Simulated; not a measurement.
Molecular dynamics of Na7Eu4Sn2P8, charge -1

input.yaml

```yaml
accuracy: low
crystal:
  lattice:
    - [4.861833, -8.440647, 0.0]
    - [4.861833, 8.440647, 0.0]
    - [-0.237095, 0.0, 7.378856]
  atoms:
    - { symbol: Na, position: [0.06351781, 0.53277506, 0.95677905] }
    - { symbol: Na, position: [0.10706373, 0.22126166, 0.17622455] }
    - { symbol: Na, position: [0.74956718, 0.87404791, 0.12290065] }
    - { symbol: Na, position: [0.19202202, 0.84947997, 0.27142968] }
    - { symbol: Na, position: [0.97259854, 0.75403044, 0.87127648] }
    - { symbol: Na, position: [0.2825655, 0.10282917, 0.54192614] }
    - { symbol: Na, position: [0.86691852, 0.1269937, 0.63146439] }
    - { symbol: Eu, position: [0.9459004, 0.46476363, 0.42110889], spin: 7.0 }
    - { symbol: Eu, position: [0.5176367, 0.46635257, 0.35985708], spin: 7.0 }
    - { symbol: Eu, position: [0.48495072, 0.96120813, 0.85164004], spin: 7.0 }
    - { symbol: Eu, position: [0.40940499, 0.4940705, 0.86694551], spin: 7.0 }
    - { symbol: Sn, position: [0.33898786, 0.6635396, 0.50949795] }
    - { symbol: Sn, position: [0.67238982, 0.36063495, 0.99759282] }
    - { symbol: P, position: [0.83385673, 0.63897607, 0.23470386] }
    - { symbol: P, position: [0.38018049, 0.21940642, 0.07683589] }
    - { symbol: P, position: [0.84397245, 0.23662188, 0.01067484] }
    - { symbol: P, position: [0.16151286, 0.33847931, 0.52040918] }
    - { symbol: P, position: [0.62234933, 0.77415413, 0.69566698] }
    - { symbol: P, position: [0.19325953, 0.80266599, 0.63758347] }
    - { symbol: P, position: [0.41183876, 0.7233543, 0.18818572] }
    - { symbol: P, position: [0.62288347, 0.32236702, 0.6515877] }
magnetization:
  spin_polarized: true
total_charge: -1
basis:
  ecutwfc: 420.0
kpoints:
  mp_grid: { grid: [1, 1, 1] }
hamiltonian:
  xc: pbesol
scf:
  occupations: { method: fermi_dirac, width: 0.05 }
  lower_state_search: "off"
md:
  timestep: 2
  n_steps: 150
  ensemble: nvt_nose_hoover
  temperature: 1920.0
  initial_velocities: maxwell_boltzmann
  seed: 265726
  nose_hoover: { tau: 50.0, chain_length: 3 }
```

Command:

```bash
$ dft run input.yaml --threads 2 --pin off --max-ram 5120MiB --backend cpu --events-out ev --progress --plain --runs-dir out
```

It goes on from the last frame of an earlier run, with new velocities.

Output, in part (step lines):

```
md step     0: t =     0.00 fs  T =  1920.0 K  F+E_penalty+E_count = -62811.36251636 eV  E_kin = 4.963584 eV  conserved = -62806.39893241 eV  (44 SCF iters)
md step     1: t =     2.00 fs  T =  1958.0 K  F+E_penalty+E_count = -62811.46088247 eV  E_kin = 5.061784 eV  conserved = -62806.39905824 eV  (21 SCF iters)
md step     2: t =     4.00 fs  T =  1989.6 K  F+E_penalty+E_count = -62811.54294228 eV  E_kin = 5.143388 eV  conserved = -62806.39915661 eV  (23 SCF iters)
md step     3: t =     6.00 fs  T =  2014.0 K  F+E_penalty+E_count = -62811.60711391 eV  E_kin = 5.206530 eV  conserved = -62806.39922859 eV  (20 SCF iters)
md step     4: t =     8.00 fs  T =  2030.7 K  F+E_penalty+E_count = -62811.65226586 eV  E_kin = 5.249848 eV  conserved = -62806.39927782 eV  (21 SCF iters)
md step     5: t =    10.00 fs  T =  2039.5 K  F+E_penalty+E_count = -62811.67769143 eV  E_kin = 5.272474 eV  conserved = -62806.39930418 eV  (22 SCF iters)
md step     6: t =    12.00 fs  T =  2040.1 K  F+E_penalty+E_count = -62811.68307017 eV  E_kin = 5.274000 eV  conserved = -62806.39930961 eV  (22 SCF iters)
md step     7: t =    14.00 fs  T =  2032.5 K  F+E_penalty+E_count = -62811.66842537 eV  E_kin = 5.254437 eV  conserved = -62806.39929935 eV  (20 SCF iters)
[... lines left out ...]
md step   150: t =   300.00 fs  T =  1513.3 K  F+E_penalty+E_count = -62808.51658875 eV  E_kin = 3.912067 eV  conserved = -62806.39745193 eV  (19 SCF iters)
```

The steps, from the saved trajectory:

```
time (fs)  T (K)  potential energy less start (eV)  conserved less start (meV/atom)
      0.0   1920                             0.000                             0.00
     10.0   2039                            -0.315                            -0.02
     20.0   1963                            -0.147                            -0.01
     30.0   1725                             0.435                             0.01
     40.0   1440                             1.173                             0.05
     50.0   1268                             1.693                             0.08
     60.0   1312                             1.772                             0.04
     70.0   1495                             1.671                             0.02
     80.0   1738                             1.613                             0.05
     90.0   1976                             1.636                             0.05
    100.0   2060                             1.921                             0.07
    110.0   1982                             2.424                             0.09
    120.0   1809                             3.052                             0.08
    130.0   1615                             3.692                             0.12
    140.0   1561                             3.981                             0.15
    150.0   1757                             3.663                             0.15
    160.0   2124                             2.944                             0.06
    170.0   2351                             2.564                             0.03
    180.0   2307                             2.786                             0.14
    190.0   2235                             2.982                             0.15
    200.0   2199                             3.002                             0.10
    210.0   2082                             3.168                             0.09
    220.0   1896                             3.475                             0.16
    230.0   1832                             3.456                             0.16
    240.0   1871                             3.163                             0.09
    250.0   1833                             3.050                             0.10
    260.0   1728                             3.100                             0.13
    270.0   1652                             3.080                             0.14
    280.0   1652                             2.875                             0.10
    290.0   1633                             2.722                             0.06
    300.0   1513                             2.846                             0.07
```

All steps were run. The conserved energy stayed within 0.19 meV per atom of its start (net change 0.07 meV per atom), so the integration is sound. A run of 0.3 ps of so small a system gives no equilibrium averages. Limits of this set-up: coarse k mesh, low accuracy level, charged cell in a uniform background, uncorrected.

Mean squared displacements from the first frame to the last, about the centre of mass: Na 3.01 Å², Eu 0.73 Å², Sn 2.43 Å², P 1.15 Å².

Last frame:

```xyz
21
Lattice="4.8618 -8.4406 0.0000 4.8618 8.4406 0.0000 -0.2371 0.0000 7.3789" Properties=species:S:1:pos:R:3
Na 1.962 1.823 7.179
Na 0.715 0.146 2.844
Na 7.718 1.594 0.863
Na 4.627 5.985 0.119
Na 7.491 -1.065 5.436
Na 1.017 -0.655 6.050
Na 4.641 -5.713 4.194
Eu 7.026 -3.767 2.913
Eu 4.691 -0.247 2.945
Eu 6.816 4.732 5.411
Eu 4.606 -0.366 6.420
Sn 5.172 2.957 3.275
Sn 4.040 -3.260 9.216
P 6.854 -1.465 1.162
P 2.857 -1.127 0.755
P 5.114 -5.625 1.718
P 2.671 1.681 4.666
P 7.030 1.504 3.812
P 4.720 5.677 3.868
P 5.478 2.956 0.228
P 4.686 -2.833 4.250
```

Run time: 27 min on 2 threads of Arm Neoverse V2 (shared host), peak memory 1 GiB.
